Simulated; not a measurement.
# TmCdBr: one candidate of a structure search, part 2 of 2

Aim: relax a trial structure of TmCdBr and see where it ends.

DFT PBE, scalar-relativistic, plane waves, PAW; 4f electrons in the core of a trivalent norm-conserving potential. The steps go on from the part before.

## 5. Second relaxation, mesh chosen anew

input.yaml reads:

```yaml
crystal:
  lattice:
    - [5.4109323931, 3.4e-09, 0.0]
    - [-2.7054661995, 4.6860049089, 0.0]
    - [0.0, 0.0, 6.5683098402]
  atoms:
    - { symbol: Tm, position: [0.0, 0.0, 0.5] }
    - { symbol: Tm, position: [0.0, 0.0, 0.0] }
    - { symbol: Cd, position: [0.6666666667, 0.3333333333, 0.75] }
    - { symbol: Cd, position: [0.3333333333, 0.6666666667, 0.25] }
    - { symbol: Br, position: [0.6666666667, 0.3333333333, 0.25] }
    - { symbol: Br, position: [0.3333333333, 0.6666666667, 0.75] }
basis:
  ecutwfc: 690
kpoints:
  mp_grid: { grid: [12, 12, 6] }
hamiltonian:
  xc: pbe
  pseudopotentials:
    kind: paw
    paw: { Tm: "pseudopotentials/pbe/nc/lanthanide_3plus/Tm.nc.paw" }
scf:
  occupations: { method: gaussian, width: 0.1 }
output:
  forces: true
  stress: true
  eigenvalues: true
relax:
  adjacent_minimum: "off"
  f_tol: 0.01
  max_steps: 80
  cell: { stress_tol: 0.05 }
```

Command:

```bash
> dft run input.yaml --threads 1 --pin off --max-ram 2560MiB --backend cpu --events-out ev --progress --plain --runs-dir out
```

What it wrote:

```text
Warning: RAYON_NUM_THREADS=1 ignored (pool sized by the plan → 1); use --threads N
Tm: read from a norm-conserving record beside PAW files; such a site has no one-centre terms, and under a hybrid no exact exchange with its core (scaled_semilocal), whatever hamiltonian.pseudopotentials.frozen_core_exchange says
Engine: dft, aarch64-unknown-linux-gnu
Pseudopotentials: kind: paw
Pseudopotential: Tm, nc, valence charge 11, recommended cutoff 680.284656 eV (normal), <dir>
Pseudopotential: Cd, paw, valence charge 20, recommended cutoff 420 eV (normal), Cd.paw
Pseudopotential: Br, paw, valence charge 7, recommended cutoff 420 eV (normal), Br.paw
Functional definition: PBE
  parameter kappa = 0.804
  parameter beta = 0.06672455060314922
  exchange = pbe_x(kappa = kappa, mu = beta*pi^2/3)
  correlation = pbe_c(beta = beta)
Crystal: 6 atoms, lattice volume = 166.544 Å³
Basis set: ecut = 690 eV, 6875 PW (Γ), exchange–correlation on 96×96×120 points (8 copies of the dense FFT grid, shifted against one another)
Bands: 46, of which v1, the nominal top of the filled ones, is band 38 counted from 1 (37 counted from 0)
Symmetry: 24 space group operations
Space group: P63/mmc (ITA 194), of the structure as read, at distance tolerance 5.5e-5 Å
k-points: 76 of 864
Non-local potential: Tm, projectors of the file, l = 0: 2, l = 1: 2, l = 2: 2, l = 3: 1
Non-local potential: Cd, projectors of the file, l = 0: 3, l = 1: 2, l = 2: 2, l = 3: 1
Non-local potential: Br, projectors of the file, l = 0: 2, l = 1: 2, l = 2: 2
PAW form: soft (Blöchl's): semilocal exchange-correlation on the pseudo side does not see the compensation charge
PAW one-centre angular grid: Cd, 590 points (default); XC on 64 Gauss nodes
PAW one-centre angular grid: Br, 110 points (default); XC on 64 Gauss nodes
Initial density: superposition of atomic densities (chi_scale 0.1, normalization cell, long waves kept (reshape's long-wave potential 0.00 eV rms))
Initial wavefunctions: pseudopotential atomic-orbital guess
Functional: x = pbe(κ = 0.804, μ = 0.2195149727645171), c = pbe(β = 0.06672455060314922)
SCF iter   1: F=—  HF=-24575.955392 eV  |F-HF|=—  |Δ(HF+E_count)|=         —  Δρ=6.31e-2  dr2=2.07e1  ethr=3.10e-3  ⟨swp⟩=6.2  Hψ=12260  notcnv=0
preconditioner: auto → Kerker (q_TF=auto, 2.394 Å⁻¹)  [metal: Δε(μ)=0.014 eV  Ē_g=7.813 eV  σ=0.100 eV  W_gap=0.08  n_scr=40 (ndim 8)  ℏωp=19.1 eV  f_vac=0.000  D(μ)=5.08/eV (n_scr^D=40)]
SCF iter   2: F=—  HF=-24572.478576 eV  |F-HF|=—  |Δ(HF+E_count)|=    3.48e0  Δρ=2.34e-2  dr2=3.22e0  ethr=3.10e-3  ⟨swp⟩=3.0  Hψ=6694  notcnv=0  defer=112
SCF iter   3: F=—  HF=-24571.785807 eV  |F-HF|=—  |Δ(HF+E_count)|=   6.93e-1  Δρ=7.67e-3  dr2=2.74e-1  ethr=3.10e-3  ⟨swp⟩=2.6  Hψ=4865  notcnv=0  defer=111
SCF iter   4: F=—  HF=-24571.727661 eV  |F-HF|=—  |Δ(HF+E_count)|=   5.81e-2  Δρ=2.74e-3  dr2=1.78e-2  ethr=3.60e-4  ⟨swp⟩=2.1  Hψ=4684  notcnv=0  defer=125
SCF iter   5: F=—  HF=-24571.726041 eV  |F-HF|=—  |Δ(HF+E_count)|=   1.62e-3  Δρ=6.46e-4  dr2=8.26e-4  ethr=2.34e-5  ⟨swp⟩=2.1  Hψ=5473  notcnv=0  defer=122
SCF iter   6: F=—  HF=-24571.726089 eV  |F-HF|=—  |Δ(HF+E_count)|=   4.82e-5  Δρ=2.93e-4  dr2=1.32e-4  ethr=1.09e-6  ⟨swp⟩=2.0  Hψ=6130  notcnv=0  defer=122
SCF iter   7: F=—  HF=-24571.726093 eV  |F-HF|=—  |Δ(HF+E_count)|=   3.47e-6  Δρ=6.64e-5  dr2=1.02e-5  ethr=1.74e-7  ⟨swp⟩=2.0  Hψ=6113  notcnv=0  defer=122
SCF iter   8: F=—  HF=-24571.726110 eV  |F-HF|=—  |Δ(HF+E_count)|=   1.73e-5  Δρ=1.63e-5  dr2=7.41e-7  ethr=1.34e-8  ⟨swp⟩=2.0  Hψ=4913  notcnv=0  defer=122
SCF iter   9: F=-24571.726110 eV  HF=-24571.726110 eV  |F-HF|=5.19e-9  |Δ(HF+E_count)|=   4.96e-8  Δρ=3.88e-6  dr2=3.16e-8  ethr=1.32e-10  ⟨swp⟩=13.3  Hψ=17306  notcnv=0
SCF 1 converged in 9 iterations: F = -24571.726110 eV  dr2 = 3.16e-8
relax step   1: F+E_penalty+E_count = -24571.72610981 eV  Δ(F+E_penalty+E_count) = +0.000e0 eV  max|allowed force component| = 1.296e-16 eV/Å  Δτ_max = 0.0000 Å  P = -0.039 GPa  Ω = 166.544 Å³  (9 SCF iters, dr2 threshold 1.00e-7 eV, accepted)
Crystal: 6 atoms, lattice volume = 166.277 Å³
Basis set: ecut = 690 eV, 6861 PW (Γ), exchange–correlation on 96×96×120 points (8 copies of the dense FFT grid, shifted against one another)
Initial density: handed on by an earlier stage of this run
Initial wavefunctions: those handed on with the density
iter 1 solved again at ethr=2.89e-6 eV; its pass at ethr=3.10e-3 eV (dr2=2.19e-3 eV) is discarded
SCF iter   1: F=—  HF=-24571.729775 eV  |F-HF|=—  |Δ(HF+E_count)|=         —  Δρ=6.91e-4  dr2=2.21e-3  ethr=2.89e-6  ⟨swp⟩=2.8  Hψ=18236  notcnv=0
preconditioner: auto → Kerker (q_TF=auto, 2.395 Å⁻¹)  [metal: Δε(μ)=0.021 eV  Ē_g=8.508 eV  σ=0.100 eV  W_gap=0.12  n_scr=40 (ndim 8)  ℏωp=19.1 eV  f_vac=0.000  D(μ)=4.61/eV (n_scr^D=22)]
SCF iter   2: F=—  HF=-24571.729412 eV  |F-HF|=—  |Δ(HF+E_count)|=   3.63e-4  Δρ=3.88e-4  dr2=7.40e-4  ethr=2.89e-6  ⟨swp⟩=1.1  Hψ=3507  notcnv=0
SCF iter   3: F=—  HF=-24571.729233 eV  |F-HF|=—  |Δ(HF+E_count)|=   1.79e-4  Δρ=6.84e-5  dr2=1.39e-5  ethr=9.74e-7  ⟨swp⟩=2.0  Hψ=3804  notcnv=0
SCF iter   4: F=—  HF=-24571.729227 eV  |F-HF|=—  |Δ(HF+E_count)|=   6.25e-6  Δρ=2.11e-5  dr2=1.17e-6  ethr=1.83e-8  ⟨swp⟩=2.4  Hψ=5395  notcnv=0
SCF iter   5: F=-24571.729227 eV  HF=-24571.729227 eV  |F-HF|=5.28e-8  |Δ(HF+E_count)|=   1.07e-7  Δρ=9.77e-6  dr2=1.07e-7  ethr=7.89e-10  ⟨swp⟩=7.2  Hψ=14362  notcnv=0
SCF 2 converged in 5 iterations: F = -24571.729227 eV  dr2 = 1.07e-7
relax step   2: F+E_penalty+E_count = -24571.72922693 eV  Δ(F+E_penalty+E_count) = -3.117e-3 eV  max|allowed force component| = 1.481e-16 eV/Å  Δτ_max = 0.0000 Å  P = +0.027 GPa  Ω = 166.277 Å³  energy of the carried Pulay correction = +2.261e-4 eV  (5 SCF iters, dr2 threshold 6.00e-7 eV, accepted)
Initial wavefunctions: pseudopotential atomic-orbital guess (no wavefunctions were taken with the density)
iter 1 solved again at ethr=3.58e-7 eV; its pass at ethr=3.10e-3 eV (dr2=2.72e-4 eV) is discarded
SCF iter   1: F=—  HF=-24571.729069 eV  |F-HF|=—  |Δ(HF+E_count)|=         —  Δρ=2.73e-5  dr2=1.57e-7  ethr=3.58e-7  ⟨swp⟩=3.6  Hψ=21645  notcnv=0
eigensolver tolerance schedule: the retry pair's looser diagonalisation over-reported the residual by 1728.12 of it (diagonalisation noise at 0.25 of the residual, at the tolerance the schedule requests for it); recorded, not acted on — ethr = c·dr2/N_el stays at c = 1.0e-1
preconditioner: auto → Kerker (q_TF=auto, 2.395 Å⁻¹)  [metal: Δε(μ)=0.019 eV  Ē_g=8.517 eV  σ=0.100 eV  W_gap=0.11  n_scr=40 (ndim 8)  ℏωp=19.1 eV  f_vac=0.000  D(μ)=4.66/eV (n_scr^D=22)]
SCF iter   2: F=—  HF=-24571.729072 eV  |F-HF|=—  |Δ(HF+E_count)|=   3.60e-6  Δρ=1.39e-5  dr2=4.40e-8  ethr=2.07e-10  ⟨swp⟩=3.1  Hψ=7853  notcnv=0
SCF iter   3: F=—  HF=-24571.729072 eV  |F-HF|=—  |Δ(HF+E_count)|=   1.06e-7  Δρ=2.51e-6  dr2=6.45e-9  ethr=5.79e-11  ⟨swp⟩=2.0  Hψ=5598  notcnv=0
SCF iter   4: F=—  HF=-24571.729072 eV  |F-HF|=—  |Δ(HF+E_count)|=   4.48e-9  Δρ=6.77e-7  dr2=8.88e-10  ethr=8.49e-12  ⟨swp⟩=2.0  Hψ=4253  notcnv=0
SCF iter   5: F=-24571.729072 eV  HF=-24571.729072 eV  |F-HF|=1.46e-11  |Δ(HF+E_count)|=  2.95e-10  Δρ=1.19e-7  dr2=3.57e-11  ethr=1.00e-12  ⟨swp⟩=5.5  Hψ=15922  notcnv=0
SCF 3 converged in 5 iterations: F = -24571.729072 eV  dr2 = 3.57e-11
relax step   3: F+E_penalty+E_count = -24571.72907245 eV  Δ(F+E_penalty+E_count) = +1.545e-4 eV  max|allowed force component| = 1.665e-16 eV/Å  Δτ_max = 0.0000 Å  P = +0.026 GPa  Ω = 166.277 Å³  stress off target by 2.85e-2 GPa  SCF on the basis re-selected at this cell (its energy is not comparable with the rows above)  (5 SCF iters)
basis re-selected at this cell: Δ(F+E_penalty+E_count) = +1.545e-4 eV, ΔP = -0.001 GPa vs the last step (what re-selecting the basis moved, of the pressure what is left beyond the Pulay correction that the steps carried, after the strain that the cell walked since its last selection, with what the two solves' SCF thresholds leave and, on support functions, any second-order correction that the steps lacked; it is no measure of the basis error at this ecutwfc). This SCF's stress stands 2.85e-2 GPa from its target on what of the cell is left free (relax.cell.stress_tol is 5.00e-2 GPa) and its largest allowed force component is 1.67e-16 eV/Å (relax.f_tol is 1.00e-2 eV/Å): within both
SCF converged after 5 iterations
Free energy (F): -24571.729072 eV
Harris-Foulkes:  -24571.729072 eV  (|F-HF|=1.46e-11)
Internal energy: -24571.705754 eV  (E = F + TS)
E sigma→0 (E₀):  -24571.717413 eV
Entropy (-TS):   -0.023319 eV (-3.886 meV/atom)
Fermi energy:    9.875942 eV
--- Per-component energies (eV) ---
  E_band       = -1273.623232
  E_kinetic    = 1894.610046
  E_local      = -9207.493729  (includes V_loc(G=0)·N_el)
  E_nonlocal   = 169.316404
  E_hartree    = 4019.905617
  E_xc         = -1513.148279
  E_vxc        = -1067.749225  (∫ρ·V_xc dr)
  E_paw        = -12658.732590  (= ΣΔE_a)
  E_vpaw       = -1102.117851  (= ΣTr[D̂ρ^β])
  E_aug_tail   = 0.000003  (compensation charges beyond the density's cutoff)
  E_ewald      = -7276.163225
  E_smearing   = -0.023319  (= −TS)
  E_closure    = 0.000000  (closes the sum)
  Σ components = -24571.729072   (vs F -24571.729072, Δ=0.00e0)
--- Forces (eV/Å), atoms counted from 1 ---
  atom   1  Tm    -0.00000000     0.00000000     0.00000000
  atom   2  Tm     0.00000000    -0.00000000     0.00000000
  atom   3  Cd     0.00000000    -0.00000000     0.00000000
  atom   4  Cd     0.00000000     0.00000000     0.00000000
  atom   5  Br     0.00000000    -0.00000000     0.00000000
  atom   6  Br     0.00000000     0.00000000     0.00000000
  max |Σ_I F_I| component: 3.82e-17 eV/Å
--- Stress (GPa, compression-positive) ---
        0.028503       0.000000       0.000000
        0.000000       0.028503       0.000000
        0.000000       0.000000       0.020648
  P = ⅓ Tr σ = 0.0259 GPa (0.259 kbar)
--- Band table (eV; the first three rows and the last of 76) ---
  k-point 0: bands = ["-92.8597", "-92.8597", "-53.9358", "-53.9357", "-53.8975", "-53.8975", "-53.8975", "-53.8975", "-44.1122", "-44.0834", "-16.9438", "-16.9274", "-16.9274", "-16.8692", "-16.8692", "-16.4191", "-6.6297", "-6.4413", "1.1440", "1.1440", "1.1673", "1.1673", "1.1834", "1.1834", "1.2302", "1.2697", "1.2697", "1.3268", "3.9876", "4.8290", "4.8290", "5.2759", "5.5612", "5.5612", "5.6553", "7.1629", "8.9618", "9.1107", "9.1107", "11.1730", "11.1730", "11.2449", "11.2449", "11.5760", "12.2925", "12.2925"]
  k-point 1: bands = ["-92.8597", "-92.8597", "-53.9358", "-53.9357", "-53.8975", "-53.8975", "-53.8975", "-53.8975", "-44.1103", "-44.0853", "-16.9235", "-16.9235", "-16.9101", "-16.8731", "-16.8731", "-16.4559", "-6.6154", "-6.4520", "1.1402", "1.1402", "1.1499", "1.1499", "1.2035", "1.2035", "1.2146", "1.2676", "1.2676", "1.2900", "4.0091", "4.8464", "4.8800", "4.8800", "5.5153", "5.5153", "6.2429", "7.3443", "9.1932", "9.1932", "9.2104", "10.6888", "10.6888", "11.3616", "11.6592", "11.6592", "12.2383", "12.2383"]
  k-point 2: bands = ["-92.8597", "-92.8597", "-53.9357", "-53.9357", "-53.8975", "-53.8975", "-53.8975", "-53.8975", "-44.1050", "-44.0906", "-16.9130", "-16.9130", "-16.8838", "-16.8838", "-16.8172", "-16.5553", "-6.5772", "-6.4827", "1.1327", "1.1327", "1.1341", "1.1341", "1.1839", "1.2186", "1.2279", "1.2279", "1.2605", "1.2605", "4.0762", "4.4512", "5.0184", "5.0184", "5.3866", "5.3866", "7.0459", "7.7044", "9.4271", "9.4271", "9.9069", "10.2036", "10.2036", "10.9492", "11.9003", "11.9003", "12.1161", "12.1161"]
  k-point 75: bands = ["-92.8597", "-92.8597", "-53.9357", "-53.9357", "-53.8975", "-53.8975", "-53.8975", "-53.8975", "-44.0978", "-44.0978", "-16.9005", "-16.9005", "-16.9003", "-16.9003", "-16.6871", "-16.6871", "-6.4945", "-6.4945", "1.1246", "1.1246", "1.2022", "1.2022", "1.2152", "1.2152", "1.2360", "1.2360", "1.2914", "1.2914", "3.6528", "3.6528", "4.4537", "4.4537", "5.6651", "5.6651", "9.0980", "9.0980", "9.9109", "9.9109", "10.0495", "10.0495", "10.5226", "10.5226", "11.2198", "11.2198", "12.1016", "12.1016"]
--- Relaxed structure (2 steps of the walk, 2 accepted, 1 SCFs on fresh bases) ---
  F+E_penalty+E_count = -24571.72907245 eV   max|allowed force component| = 1.665e-16 eV/Å   (the final SCF, on the basis selected at the relaxed cell)
  cell:  # Å, volume = 166.2767 Å³
    - [5.427003284008783, 3.4132910195950383e-9, 0.0]
    - [-2.713501644960388, 4.699922708666535, 0.0]
    - [0.0, 0.0, 6.518995451446325]
  atoms:
    - { symbol: Tm, position: [2.286750845489162e-35, -2.7114329055162303e-36, 0.5] }
    - { symbol: Tm, position: [2.243938747212141e-35, -3.5676748701238895e-36, 0.0] }
    - { symbol: Cd, position: [0.6666666666666666, 0.33333333333333337, 0.75] }
    - { symbol: Cd, position: [0.33333333333333337, 0.6666666666666666, 0.25] }
    - { symbol: Br, position: [0.6666666666666666, 0.33333333333333337, 0.25] }
    - { symbol: Br, position: [0.33333333333333337, 0.6666666666666666, 0.75] }
```

Wall time 2.7 min (1 thread of Arm Neoverse V2, shared host); peak memory 1 GiB.

Relaxation path:

| step | energy from step 1 (eV/cell) | largest force component (eV/Å) | pressure (GPa) | volume (Å³) |
| --- | --- | --- | --- | --- |
| 1 | 0.0000 | 0.0000 | -0.04 | 166.54 |
| 2 | -0.0031 | 0.0000 | 0.03 | 166.28 |
| 3 | -0.0030 | 0.0000 | 0.03 | 166.28 |

Step 1 is the start. Step 3 repeats the geometry before it on a plane-wave basis chosen anew for that cell, so its energy need not be comparable with the rows above.

|  | before | after | change |
| --- | --- | --- | --- |
| a (Å) | 5.411 | 5.427 | +0.3 % |
| b (Å) | 5.411 | 5.427 | +0.3 % |
| c (Å) | 6.568 | 6.519 | -0.8 % |
| volume (Å³/atom) | 27.76 | 27.71 | -0.2 % |
| shortest distance (Å) | 3.124 | 3.133 | +0.3 % |
| space group (0.01 Å) | P6_3/mmc | P6_3/mmc | same |

Forces and stress were held to the start's 24 operations: a distortion of lower symmetry was not tested.

## 6. Outcome

The summary covers parts 1 to 2. Changes of volume or cell count from the first structure of part 1.

```
                              quantity                                                                       value
symmetry at the end (tolerance 0.05 Å)                                              space group P6_3/mmc (No. 194)
                     conventional cell  a = 5.427 Å, b = 5.427 Å, c = 6.519 Å, α = 90.00°, β = 90.00°, γ = 120.00°
                                volume                                                               27.71 Å³/atom
              energy over the elements                                                               -0.12 eV/atom
                       gap on the mesh                                                                none (metal)
```

In words: The space group P6_3/mmc (No. 194) is kept, and the volume per atom grows by 1.1 % from the first guess. A negative formation energy is needed for stability but isn't enough; other structures and compounds were not set against it here. No finished test with a distortion of lower symmetry is shown, so the end may be a saddle point. The runs treat Tm without spin-orbit coupling. The lanthanide's 4f electrons sit in the core of its potential, so it is trivalent by construction and shows no f bands or moments.

